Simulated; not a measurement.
## Molecular dynamics of K11S12, charge -1

Input file:

```yaml
accuracy: low
crystal:
  lattice:
    - [8.512544, 0.0, 0.0]
    - [-4.256272, 7.372079, 0.0]
    - [0.0, 0.0, 11.69228]
  atoms:
    - { symbol: K, position: [0.05886882, 0.52915829, 0.25972282] }
    - { symbol: K, position: [0.48342435, 0.51040816, 0.30845619] }
    - { symbol: K, position: [0.65146722, 0.04811789, 0.25718791] }
    - { symbol: K, position: [-0.13585192, 0.20778814, 0.0303101] }
    - { symbol: K, position: [0.78193233, 0.78119057, -0.03347847] }
    - { symbol: K, position: [0.25680558, -0.07442941, 0.01395951] }
    - { symbol: S, position: [0.57010373, 0.34536465, 0.07578876] }
    - { symbol: S, position: [0.6985237, 0.35742792, 0.39217573] }
    - { symbol: S, position: [0.26313945, 0.70343291, 0.53136788] }
    - { symbol: S, position: [0.42282474, 0.70817877, 0.1034484] }
    - { symbol: S, position: [-0.04430724, -0.11056042, 0.20983279] }
    - { symbol: S, position: [0.05109995, 0.15459043, 0.29471762] }
    - { symbol: K, position: [-0.03844903, 0.48307293, 0.79547554] }
    - { symbol: K, position: [0.37914359, 0.50943992, 0.67567197] }
    - { symbol: K, position: [0.46732453, -0.04473797, 0.7321638] }
    - { symbol: K, position: [-0.13700503, 0.12171612, 0.51457037] }
    - { symbol: K, position: [0.87925955, 0.6976564, 0.49105809] }
    - { symbol: S, position: [0.66075429, 0.31298738, 0.57542148] }
    - { symbol: S, position: [0.57527781, 0.31128393, 0.89062106] }
    - { symbol: S, position: [0.2887884, 0.59669193, 0.93150781] }
    - { symbol: S, position: [0.53227416, 0.74663947, 0.46488095] }
    - { symbol: S, position: [0.09249665, 0.00838032, 0.70469747] }
    - { symbol: S, position: [-0.05495405, 0.14683066, 0.77054166] }
total_charge: -1
basis:
  ecutwfc: 420.0
kpoints:
  mp_grid: { grid: [1, 1, 1] }
hamiltonian:
  xc: pbe
scf:
  occupations: { method: fermi_dirac, width: 0.05 }
  lower_state_search: "off"
  max_iter: 69
md:
  timestep: 2
  n_steps: 170
  ensemble: nvt_langevin
  temperature: 2400.0
  initial_velocities: maxwell_boltzmann
  seed: 995985
  friction: 1.0
```

Run as:

```bash
$ dft run input.yaml --threads 1 --pin off --max-ram 3072MiB --backend cpu --events-out ev --progress --plain --runs-dir out
```

It goes on from the last frame of an earlier run, with new velocities.

Output, in part (step lines):

```
md step     0: t =     0.00 fs  T =  2295.7 K  F+E_penalty+E_count = -27752.89430358 eV  E_kin = 6.824928 eV  (10 SCF iters)
md step     1: t =     2.00 fs  T =  2778.9 K  F+E_penalty+E_count = -27752.97085137 eV  E_kin = 8.261508 eV  (8 SCF iters)
md step     2: t =     4.00 fs  T =  2612.9 K  F+E_penalty+E_count = -27753.08446082 eV  E_kin = 7.767989 eV  (8 SCF iters)
md step     3: t =     6.00 fs  T =  2350.5 K  F+E_penalty+E_count = -27753.07105176 eV  E_kin = 6.987962 eV  (8 SCF iters)
md step     4: t =     8.00 fs  T =  2680.5 K  F+E_penalty+E_count = -27752.98593504 eV  E_kin = 7.969085 eV  (8 SCF iters)
md step     5: t =    10.00 fs  T =  2511.9 K  F+E_penalty+E_count = -27752.85388454 eV  E_kin = 7.467958 eV  (7 SCF iters)
md step     6: t =    12.00 fs  T =  2526.3 K  F+E_penalty+E_count = -27752.72044007 eV  E_kin = 7.510570 eV  (8 SCF iters)
md step     7: t =    14.00 fs  T =  1844.0 K  F+E_penalty+E_count = -27752.62056167 eV  E_kin = 5.482181 eV  (7 SCF iters)
[... lines left out ...]
md step   170: t =   340.00 fs  T =  2031.1 K  F+E_penalty+E_count = -27752.53482526 eV  E_kin = 6.038326 eV  (8 SCF iters)
```

The steps, from the saved trajectory:

```
time (fs)  T (K)  potential energy less start (eV)
      0.0   2296                             0.000
     10.0   2512                             0.040
     20.0   1751                             0.252
     30.0   1776                             0.296
     40.0   2429                             0.070
     50.0   1599                             0.221
     60.0   2007                             0.151
     70.0   1989                             0.637
     80.0   1778                             0.204
     90.0   2221                             0.117
    100.0   2225                            -0.362
    110.0   2666                            -0.362
    120.0   2621                            -0.400
    130.0   2818                            -0.063
    140.0   2485                            -0.146
    150.0   2796                            -0.166
    160.0   3196                            -0.217
    170.0   3174                            -0.229
    180.0   2534                            -0.298
    190.0   1831                            -0.172
    200.0   2005                            -0.350
    210.0   2266                            -0.271
    220.0   2252                             0.003
    230.0   2374                            -0.232
    240.0   2362                            -0.207
    250.0   2312                            -0.024
    260.0   2311                            -0.002
    270.0   2314                            -0.252
    280.0   3105                            -0.206
    290.0   2232                            -0.362
    300.0   3042                            -0.052
    310.0   1833                            -0.023
    320.0   2462                            -0.043
    330.0   1987                             0.306
    340.0   2031                             0.359
```

All steps were run. A run of 0.34 ps of so small a system gives no equilibrium averages. The friction is so strong that the motion is overdamped, so the time scale means little. Limits of this set-up: coarse k mesh, low accuracy level, charged cell in a uniform background, uncorrected.

Mean squared displacements from the first frame to the last, about the centre of mass: K 0.09 Å², S 0.08 Å².

Last frame:

```xyz
23
Lattice="8.5125 0.0000 0.0000 -4.2563 7.3721 0.0000 0.0000 0.0000 11.6923" Properties=species:S:1:pos:R:3
K -1.544 4.299 2.938
K 2.002 3.668 3.185
K 5.134 0.329 2.909
K -2.265 1.833 0.284
K 3.241 5.653 -0.190
K 2.264 -0.523 0.233
S 3.698 2.802 1.134
S 4.442 2.755 4.650
S -0.851 5.121 6.376
S 0.482 5.357 1.126
S -0.162 -0.837 2.600
S -0.230 1.424 3.318
K -2.495 3.591 9.408
K 0.826 3.603 7.822
K 4.142 -0.391 8.702
K -1.586 0.807 5.684
K 4.612 5.227 5.708
S 4.161 2.226 6.672
S 3.433 2.473 10.591
S 0.217 4.510 10.940
S 1.103 5.567 5.645
S 0.913 0.375 8.325
S -1.167 0.884 9.171
```

The run took 13 min on 1 thread of Arm Neoverse V2, on a shared host, peak memory 0.64 GiB.
